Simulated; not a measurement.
# C8H20GeO2: one molecule under many settings, part 2 of 2

Gaussian basis; the settings change from run to run. Earlier steps stand in the parts before.

## 8. PBE-QIDH/6-31G*

Options: atoms shaken by 0.03 Å, density fitting with def2-universal-jkfit.

Contents of in.yaml:

```yaml
crystal:
  periodic: [false, false, false]
  atoms:
    - {symbol: C, position_ang: [-1.853555, 0.613790, -2.369522]}
    - {symbol: O, position_ang: [-1.373766, -0.439707, -1.486549]}
    - {symbol: Ge, position_ang: [-0.292777, -0.032457, -0.170128]}
    - {symbol: O, position_ang: [-1.023665, 1.530262, 0.469700]}
    - {symbol: C, position_ang: [-0.238669, 2.331182, 1.383053]}
    - {symbol: C, position_ang: [-0.634540, -1.508954, 1.121824]}
    - {symbol: C, position_ang: [-2.095627, -1.530725, 1.611714]}
    - {symbol: C, position_ang: [0.379728, -1.408995, 2.318858]}
    - {symbol: C, position_ang: [1.505752, 0.246177, -0.674511]}
    - {symbol: C, position_ang: [1.614314, 1.349533, -1.708614]}
    - {symbol: C, position_ang: [2.117344, -1.088514, -1.295601]}
    - {symbol: H, position_ang: [-2.852527, 0.265410, -2.729147]}
    - {symbol: H, position_ang: [-1.244253, 0.823139, -3.247796]}
    - {symbol: H, position_ang: [-2.029691, 1.529815, -1.848251]}
    - {symbol: H, position_ang: [0.807007, 2.375108, 1.136439]}
    - {symbol: H, position_ang: [-0.198824, 1.901705, 2.351975]}
    - {symbol: H, position_ang: [-0.719259, 3.232004, 1.434524]}
    - {symbol: H, position_ang: [-0.351192, -2.440601, 0.561295]}
    - {symbol: H, position_ang: [-2.143823, -2.389325, 2.271785]}
    - {symbol: H, position_ang: [-2.720298, -1.646669, 0.710470]}
    - {symbol: H, position_ang: [-2.331750, -0.603074, 2.082386]}
    - {symbol: H, position_ang: [0.160865, -2.329842, 2.973820]}
    - {symbol: H, position_ang: [0.242039, -0.514168, 2.916265]}
    - {symbol: H, position_ang: [1.448664, -1.430291, 2.037934]}
    - {symbol: H, position_ang: [2.095627, 0.509243, 0.205259]}
    - {symbol: H, position_ang: [1.114925, 1.112191, -2.625502]}
    - {symbol: H, position_ang: [1.244374, 2.309073, -1.372073]}
    - {symbol: H, position_ang: [2.730996, 1.581895, -2.022088]}
    - {symbol: H, position_ang: [1.494501, -1.396955, -2.135467]}
    - {symbol: H, position_ang: [2.066846, -1.909186, -0.597922]}
    - {symbol: H, position_ang: [3.098133, -1.008264, -1.587686]}
basis:
  gaussian: {orbitals: "6-31G*", fitting: {mean_field: def2-universal-jkfit}}
hamiltonian: {xc: {name: PBE-QIDH}}
output: {forces: true}
```

Launch:

```sh
> dft run in.yaml --threads 11 --pin off --events-out ev --progress --plain --max-ram 166912MiB --backend cuda --devices 0, --max-vram 75GiB
```

What it wrote:

```text
Functional definition: PBE-QIDH
  name "PBE-QIDH"
  cite "Brémond, Sancho-García, Pérez-Jiménez & Adamo, J. Chem. Phys. 141, 031101 (2014) doi:10.1063/1.4890314"
  cite "Perdew, Burke & Ernzerhof, Phys. Rev. Lett. 77, 3865 (1996) doi:10.1103/PhysRevLett.77.3865"
  parameter a = 3^(-1/3)
  parameter c = 1/3
  exchange = (1 - a)*pbe_x + a*exact_x
  correlation = (1 - c)*pbe_c + c*(mp2_os + mp2_ss)
1380 factors; integrals over basis functions are off by at most 5.3e-2 eV
mean field evaluation 1: about -69165.3898 eV, gradient 5.9e1 eV
mean field evaluation 2: about -69165.3902 eV, gradient 5.9e1 eV
mean field evaluation 4: about -69172.7485 eV, gradient 7.5e0 eV
mean field evaluation 8: about -69172.8522 eV, gradient 1.3e-1 eV
mean field evaluation 16: about -69172.8522 eV, gradient 2.1e-5 eV
mean field -69172.85218629 eV, -2542.0554308030 hartree, gradient 5.7e-6 eV, S^2 0.000000; 0 other end points of the search recorded, 0 dependent functions left out
19 core orbitals not correlated: weight in the atoms' cores, before any rotation towards them, 1.000 or more for the frozen orbitals, at most 0.000 for the correlated occupied ones
reference -69172.85219729 eV, -2542.0554312071 hartree; 39, 39 occupied and 167, 167 virtual orbitals, 1380 factors
second order -51.77696379 eV of doubles, -0.00000000 eV of singles
the calculation of the forces begins
Total energy: -69190.11118522 eV, -2542.6896873150 hartree
Atom 0 at    -1.853555     0.613790    -2.369522 Å, force    -1.299182    -1.608820     0.120529 eV/Å
Atom 1 at    -1.373766    -0.439707    -1.486549 Å, force    -0.421564     1.104276    -1.704133 eV/Å
Atom 2 at    -0.292777    -0.032457    -0.170128 Å, force    -1.568216     0.002020     1.948973 eV/Å
Atom 3 at    -1.023665     1.530262     0.469700 Å, force     1.220401    -0.251456     0.273757 eV/Å
Atom 4 at    -0.238669     2.331182     1.383053 Å, force     0.115281    -3.164548    -1.172333 eV/Å
Atom 5 at    -0.634540    -1.508954     1.121824 Å, force     1.641510     0.531194    -0.029059 eV/Å
Atom 6 at    -2.095627    -1.530725     1.611714 Å, force     1.441384    -0.747473    -1.798373 eV/Å
Atom 7 at     0.379728    -1.408995     2.318858 Å, force    -0.795640    -1.785414     0.067321 eV/Å
Atom 8 at     1.505752     0.246177    -0.674511 Å, force     2.031688    -1.028324    -1.366608 eV/Å
Atom 9 at     1.614314     1.349533    -1.708614 Å, force     2.824087     1.044549    -0.375972 eV/Å
Atom 10 at     2.117344    -1.088514    -1.295601 Å, force    -3.515022     0.625353     1.307546 eV/Å
Atom 11 at    -2.852527     0.265410    -2.729147 Å, force     0.849232     0.218236     0.167985 eV/Å
Atom 12 at    -1.244253     0.823139    -3.247796 Å, force     0.414751    -0.370672     0.137600 eV/Å
Atom 13 at    -2.029691     1.529815    -1.848251 Å, force     0.103528     0.605770     0.559230 eV/Å
Atom 14 at     0.807007     2.375108     1.136439 Å, force     0.492464     0.591316    -0.794737 eV/Å
Atom 15 at    -0.198824     1.901705     2.351975 Å, force    -0.505694    -0.586629     1.246251 eV/Å
Atom 16 at    -0.719259     3.232004     1.434524 Å, force    -0.837288     2.662871     0.074842 eV/Å
Atom 17 at    -0.351192    -2.440601     0.561295 Å, force    -0.590051     0.691228     0.457149 eV/Å
Atom 18 at    -2.143823    -2.389325     2.271785 Å, force    -0.703542    -0.005114     0.286380 eV/Å
Atom 19 at    -2.720298    -1.646669     0.710470 Å, force    -0.088104    -0.127042     0.661136 eV/Å
Atom 20 at    -2.331750    -0.603074     2.082386 Å, force    -0.294891     0.528553     0.586864 eV/Å
Atom 21 at     0.160865    -2.329842     2.973820 Å, force     0.598728     1.485592    -0.660190 eV/Å
Atom 22 at     0.242039    -0.514168     2.916265 Å, force    -0.264789     0.118124     0.154587 eV/Å
Atom 23 at     1.448664    -1.430291     2.037934 Å, force    -0.552917    -0.168845    -0.129609 eV/Å
Atom 24 at     2.095627     0.509243     0.205259 Å, force    -0.044669     0.016559     0.087630 eV/Å
Atom 25 at     1.114925     1.112191    -2.625502 Å, force    -0.435611    -0.304659    -0.523794 eV/Å
Atom 26 at     1.244374     2.309073    -1.372073 Å, force    -0.324896     0.179942     0.242456 eV/Å
Atom 27 at     2.730996     1.581895    -2.022088 Å, force    -2.079483    -0.720619     0.721230 eV/Å
Atom 28 at     1.494501    -1.396955    -2.135467 Å, force     0.148021     0.117335    -0.203731 eV/Å
Atom 29 at     2.066846    -1.909186    -0.597922 Å, force    -0.037760    -0.281380     0.497289 eV/Å
Atom 30 at     3.098133    -1.008264    -1.587686 Å, force     2.478245     0.628076    -0.840217 eV/Å
Dipole moment:     0.472084     0.139522     0.079029 e Å
```

Wall time 2.5 s (1 × H100 with 11 threads, shared host); peak host memory 2 GiB.

Largest force 3.802 eV/Å, dipole 2.39 D.

## 9. HSE06/aug-pcseg-2

Contents of in.yaml:

```yaml
crystal:
  periodic: [false, false, false]
  atoms:
    - {symbol: C, position_ang: [-1.884979, 0.602302, -2.342229]}
    - {symbol: O, position_ang: [-1.401538, -0.401697, -1.482465]}
    - {symbol: Ge, position_ang: [-0.318667, -0.042633, -0.121747]}
    - {symbol: O, position_ang: [-0.970123, 1.499588, 0.512260]}
    - {symbol: C, position_ang: [-0.238648, 2.292704, 1.406664]}
    - {symbol: C, position_ang: [-0.606988, -1.513092, 1.138057]}
    - {symbol: C, position_ang: [-2.060625, -1.538398, 1.590766]}
    - {symbol: C, position_ang: [0.359949, -1.447206, 2.313963]}
    - {symbol: C, position_ang: [1.536512, 0.222598, -0.718478]}
    - {symbol: C, position_ang: [1.644275, 1.364386, -1.720583]}
    - {symbol: C, position_ang: [2.089300, -1.080359, -1.284579]}
    - {symbol: H, position_ang: [-2.853321, 0.280182, -2.735760]}
    - {symbol: H, position_ang: [-1.210587, 0.760241, -3.193025]}
    - {symbol: H, position_ang: [-2.024699, 1.558409, -1.827678]}
    - {symbol: H, position_ang: [0.807253, 2.430310, 1.099660]}
    - {symbol: H, position_ang: [-0.237985, 1.877354, 2.423197]}
    - {symbol: H, position_ang: [-0.703146, 3.282043, 1.451549]}
    - {symbol: H, position_ang: [-0.401188, -2.422111, 0.560374]}
    - {symbol: H, position_ang: [-2.242915, -2.386124, 2.259852]}
    - {symbol: H, position_ang: [-2.742087, -1.622817, 0.742182]}
    - {symbol: H, position_ang: [-2.319893, -0.625315, 2.133777]}
    - {symbol: H, position_ang: [0.219513, -2.305982, 2.978564]}
    - {symbol: H, position_ang: [0.196866, -0.547964, 2.915220]}
    - {symbol: H, position_ang: [1.406097, -1.447351, 1.995751]}
    - {symbol: H, position_ang: [2.108376, 0.484812, 0.180050]}
    - {symbol: H, position_ang: [1.114641, 1.124704, -2.646216]}
    - {symbol: H, position_ang: [1.225197, 2.296528, -1.334620]}
    - {symbol: H, position_ang: [2.690801, 1.550799, -1.984450]}
    - {symbol: H, position_ang: [1.508328, -1.411494, -2.150113]}
    - {symbol: H, position_ang: [2.076932, -1.889745, -0.549724]}
    - {symbol: H, position_ang: [3.125646, -0.951869, -1.614419]}
basis:
  gaussian: {orbitals: aug-pcseg-2}
hamiltonian: {xc: {name: HSE06}}
```

Same command.

What it wrote, cut to the lines that bear on the results:

```text
Functional definition: HSE06
  name "HSE06"
  cite "Heyd, Scuseria & Ernzerhof, J. Chem. Phys. 118, 8207 (2003) doi:10.1063/1.1564060"
  cite "Krukau, Vydrov, Izmaylov & Scuseria, J. Chem. Phys. 125, 224106 (2006) doi:10.1063/1.2404663"
  cite "Heyd & Scuseria, J. Chem. Phys. 120, 7274 (2004) doi:10.1063/1.1668634"
  cite "Ernzerhof & Perdew, J. Chem. Phys. 109, 3313 (1998) doi:10.1063/1.476928"
  cite "Perdew, Burke & Ernzerhof, Phys. Rev. Lett. 77, 3865 (1996) doi:10.1103/PhysRevLett.77.3865"
  parent pbe
[...]
  # The whole range is PBE's own exchange, as in plane waves. The composition of these papers is wPBEh.
[...]
3727 factors; their error is unknown
324 factors; integrals over basis functions are off by at most 7.8e-7 eV
[...]
mean field -69219.19191038 eV, -2543.7583842531 hartree, gradient 3.5e-5 eV, S^2 0.000000; 0 other end points of the search recorded, 2 dependent functions left out
reference -69219.19201642 eV, -2543.7583881498 hartree; 58, 58 occupied and 919, 919 virtual orbitals, 3727 factors
Total energy: -69219.19201642 eV, -2543.7583881498 hartree
```

It took 6.5 s on 1 × H100 with 11 threads, shared host; peak host memory 2 GiB.

## 10. SVWN5/cc-pVDZ

This run has atoms shaken by 0.15 Å, relativity set to none.

Contents of in.yaml:

```yaml
crystal:
  periodic: [false, false, false]
  atoms:
    - {symbol: C, position_ang: [-1.781368, 0.501094, -2.324225]}
    - {symbol: O, position_ang: [-1.525133, -0.470761, -1.175627]}
    - {symbol: Ge, position_ang: [-0.586282, -0.109245, -0.171746]}
    - {symbol: O, position_ang: [-1.031584, 1.680445, 0.468198]}
    - {symbol: C, position_ang: [-0.344846, 2.358249, 1.283064]}
    - {symbol: C, position_ang: [-0.820353, -1.636738, 1.238302]}
    - {symbol: C, position_ang: [-2.187917, -1.668983, 1.587258]}
    - {symbol: C, position_ang: [0.395024, -1.549731, 2.356061]}
    - {symbol: C, position_ang: [1.514344, 0.434058, -0.947001]}
    - {symbol: C, position_ang: [1.748016, 1.248777, -2.004770]}
    - {symbol: C, position_ang: [2.246389, -1.106531, -1.385257]}
    - {symbol: H, position_ang: [-2.686352, 0.387296, -2.877454]}
    - {symbol: H, position_ang: [-1.259666, 0.746036, -3.075435]}
    - {symbol: H, position_ang: [-1.984052, 1.660196, -1.966477]}
    - {symbol: H, position_ang: [1.019999, 2.359888, 0.945717]}
    - {symbol: H, position_ang: [-0.143732, 1.698479, 2.593442]}
    - {symbol: H, position_ang: [-0.874958, 3.322987, 1.586638]}
    - {symbol: H, position_ang: [-0.749682, -2.326960, 0.537861]}
    - {symbol: H, position_ang: [-2.233290, -2.116823, 2.190878]}
    - {symbol: H, position_ang: [-2.790508, -1.535968, 0.657024]}
    - {symbol: H, position_ang: [-2.250809, -0.475408, 2.038005]}
    - {symbol: H, position_ang: [0.469521, -2.295059, 3.048207]}
    - {symbol: H, position_ang: [0.263168, -0.701992, 2.850418]}
    - {symbol: H, position_ang: [1.299901, -1.693395, 2.014789]}
    - {symbol: H, position_ang: [1.990740, 0.487267, -0.014506]}
    - {symbol: H, position_ang: [1.238269, 1.070475, -2.439351]}
    - {symbol: H, position_ang: [1.259522, 2.157198, -1.328854]}
    - {symbol: H, position_ang: [2.746648, 1.597822, -2.384438]}
    - {symbol: H, position_ang: [1.565159, -1.525229, -2.050960]}
    - {symbol: H, position_ang: [2.285102, -1.772215, -0.604776]}
    - {symbol: H, position_ang: [3.117357, -1.228009, -1.697095]}
basis:
  gaussian: {orbitals: cc-pVDZ}
hamiltonian: {xc: {name: SVWN5}, pseudopotentials: {relativity: none}}
output: {forces: true}
```

Same command.

What it wrote:

```text
Functional definition: SVWN5
  name "SVWN5"
  cite "Dirac, Proc. Camb. Phil. Soc. 26, 376 (1930) doi:10.1017/S0305004100016108"
  cite "Slater, Phys. Rev. 81, 385 (1951) doi:10.1103/PhysRev.81.385"
  cite "Vosko, Wilk & Nusair, Can. J. Phys. 58, 1200 (1980) doi:10.1139/p80-159"
  exchange = slater_x
  correlation = vwn5_c
3245 factors; their error is unknown
mean field evaluation 1: about -68969.3867 eV, gradient 1.3e2 eV
mean field evaluation 2: about -68889.5874 eV, gradient 2.2e2 eV
mean field evaluation 4: about -69011.4216 eV, gradient 2.9e1 eV
mean field evaluation 8: about -69013.1295 eV, gradient 4.9e-1 eV
mean field evaluation 16: about -69013.0170 eV, gradient 4.2e-3 eV
mean field -69013.01699587 eV, -2536.1815958952 hartree, gradient 3.2e-5 eV, S^2 0.000000; 0 other end points of the search recorded, 0 dependent functions left out
the calculation of the forces begins
reference -69013.01704388 eV, -2536.1815976594 hartree; 58, 58 occupied and 209, 209 virtual orbitals, 3245 factors
Total energy: -69013.01704388 eV, -2536.1815976594 hartree
Atom 0 at    -1.781368     0.501094    -2.324225 Å, force    -5.554175     1.160826     8.237124 eV/Å
Atom 1 at    -1.525133    -0.470761    -1.175627 Å, force   -16.259758    -3.368627   -20.056953 eV/Å
Atom 2 at    -0.586282    -0.109245    -0.171746 Å, force    18.525043     6.854709    17.662020 eV/Å
Atom 3 at    -1.031584     1.680445     0.468198 Å, force    -2.783855    -3.468236    -3.343200 eV/Å
Atom 4 at    -0.344846     2.358249     1.283064 Å, force     5.477504    -0.073937     4.949925 eV/Å
Atom 5 at    -0.820353    -1.636738     1.238302 Å, force     5.384047     4.590184     1.856472 eV/Å
Atom 6 at    -2.187917    -1.668983     1.587258 Å, force     0.992782    26.406440   -25.312990 eV/Å
Atom 7 at     0.395024    -1.549731     2.356061 Å, force    -6.881964    -1.681277    -3.973414 eV/Å
Atom 8 at     1.514344     0.434058    -0.947001 Å, force     0.624643    -9.465836     2.978329 eV/Å
Atom 9 at     1.748016     1.248777    -2.004770 Å, force    34.798671    19.196934    31.378194 eV/Å
Atom 10 at     2.246389    -1.106531    -1.385257 Å, force    -9.279665     4.453595     3.330185 eV/Å
Atom 11 at    -2.686352     0.387296    -2.877454 Å, force    -1.934126    -1.374516     0.088258 eV/Å
Atom 12 at    -1.259666     0.746036    -3.075435 Å, force     6.861177     0.588982    -6.073336 eV/Å
Atom 13 at    -1.984052     1.660196    -1.966477 Å, force     0.506531    -2.545864     0.373988 eV/Å
Atom 14 at     1.019999     2.359888     0.945717 Å, force    -3.308934     0.736348     0.848590 eV/Å
Atom 15 at    -0.143732     1.698479     2.593442 Å, force    -0.506793     1.523552    -2.721157 eV/Å
Atom 16 at    -0.874958     3.322987     1.586638 Å, force     0.980104    -0.293656    -0.330729 eV/Å
Atom 17 at    -0.749682    -2.326960     0.537861 Å, force     1.719187    -4.661606    -3.755060 eV/Å
Atom 18 at    -2.233290    -2.116823     2.190878 Å, force    -4.145557   -21.636709    27.847606 eV/Å
Atom 19 at    -2.790508    -1.535968     0.657024 Å, force    -0.373807    -1.011368     0.762686 eV/Å
Atom 20 at    -2.250809    -0.475408     2.038005 Å, force    -0.818958    -2.744463    -0.401307 eV/Å
Atom 21 at     0.469521    -2.295059     3.048207 Å, force    -1.038531    -3.127704     2.756161 eV/Å
Atom 22 at     0.263168    -0.701992     2.850418 Å, force    -0.395128     4.795661     2.559461 eV/Å
Atom 23 at     1.299901    -1.693395     2.014789 Å, force     5.652466     0.075251    -3.224633 eV/Å
Atom 24 at     1.990740     0.487267    -0.014506 Å, force     1.063429     1.191476     2.072834 eV/Å
Atom 25 at     1.238269     1.070475    -2.439351 Å, force   -36.824883   -12.204942   -33.923433 eV/Å
Atom 26 at     1.259522     2.157198    -1.328854 Å, force     0.958133    -0.244202    -2.367254 eV/Å
Atom 27 at     2.746648     1.597822    -2.384438 Å, force    -0.437754    -0.695207     0.387664 eV/Å
Atom 28 at     1.565159    -1.525229    -2.050960 Å, force    -1.600029    -1.195858    -2.014315 eV/Å
Atom 29 at     2.285102    -1.772215    -0.604776 Å, force    -0.541889    -2.100651     3.188256 eV/Å
Atom 30 at     3.117357    -1.228009    -1.697095 Å, force     9.142090     0.320699    -3.779971 eV/Å
Dipole moment:    -0.186965    -0.279141    -0.454931 e Å
```

It took 2.4 s on 1 × H100 with 11 threads, shared host; peak host memory 2 GiB.

Largest force 51.535 eV/Å, dipole 2.72 D.

## 11. The runs in one table

```
               level  charge  multiplicity              geometry  functions  energy (eV)   time
       r2SCAN/6-31G*       0             1                shaken        225   -69180.702  1.9 s
 r2SCAN50/def2-TZVPP       0             3               relaxed        638   -69223.754   27 s
      wB97/def2-SVPD       0             3               relaxed        404   -69215.412   11 s
PBE-QIDH/def2-mTZVPP       0             1  shaken, point charge        336   -69199.731    4 s
         CCSD/STO-3G       1             2               relaxed         88   -68325.373  3.4 s
  PBEsol/aug-cc-pVTZ       0             1               relaxed        979   -69124.277  7.5 s
     PBE-QIDH/6-31G*       0             1                shaken        225   -69190.111  2.5 s
   HSE06/aug-pcseg-2       0             1               relaxed        979   -69219.192  6.5 s
       SVWN5/cc-pVDZ       0             1                shaken        267   -69013.017  2.4 s
```

## 12. Summary of results

The summary covers parts 1 to 2.

| quantity | value |
| --- | --- |
| runs | 9 |
| quickest | r2SCAN/6-31G*, 1.9 s |
| slowest | r2SCAN50/def2-TZVPP, 27 s |
| spread of total energies, same state and geometry | 94.9 eV |

What this shows: r2SCAN50/def2-TZVPP took 15 times as long as r2SCAN/6-31G*. The jobs differ in tasks and options as well as level. Total energies at one charge and spin differ by 95 eV between levels, so only differences within one level mean anything. At the PBE0-D4/def2-TZVP geometry and in the same state, runs without warnings or point charges leave forces up to 0.57 eV/Å (PBEsol/aug-cc-pVTZ), against 51.5 eV/Å where the atoms were moved.

Hardware used for the timed runs behind this: one NVIDIA H100 GPU, with 11 threads (processor not recorded). The program was a development build.
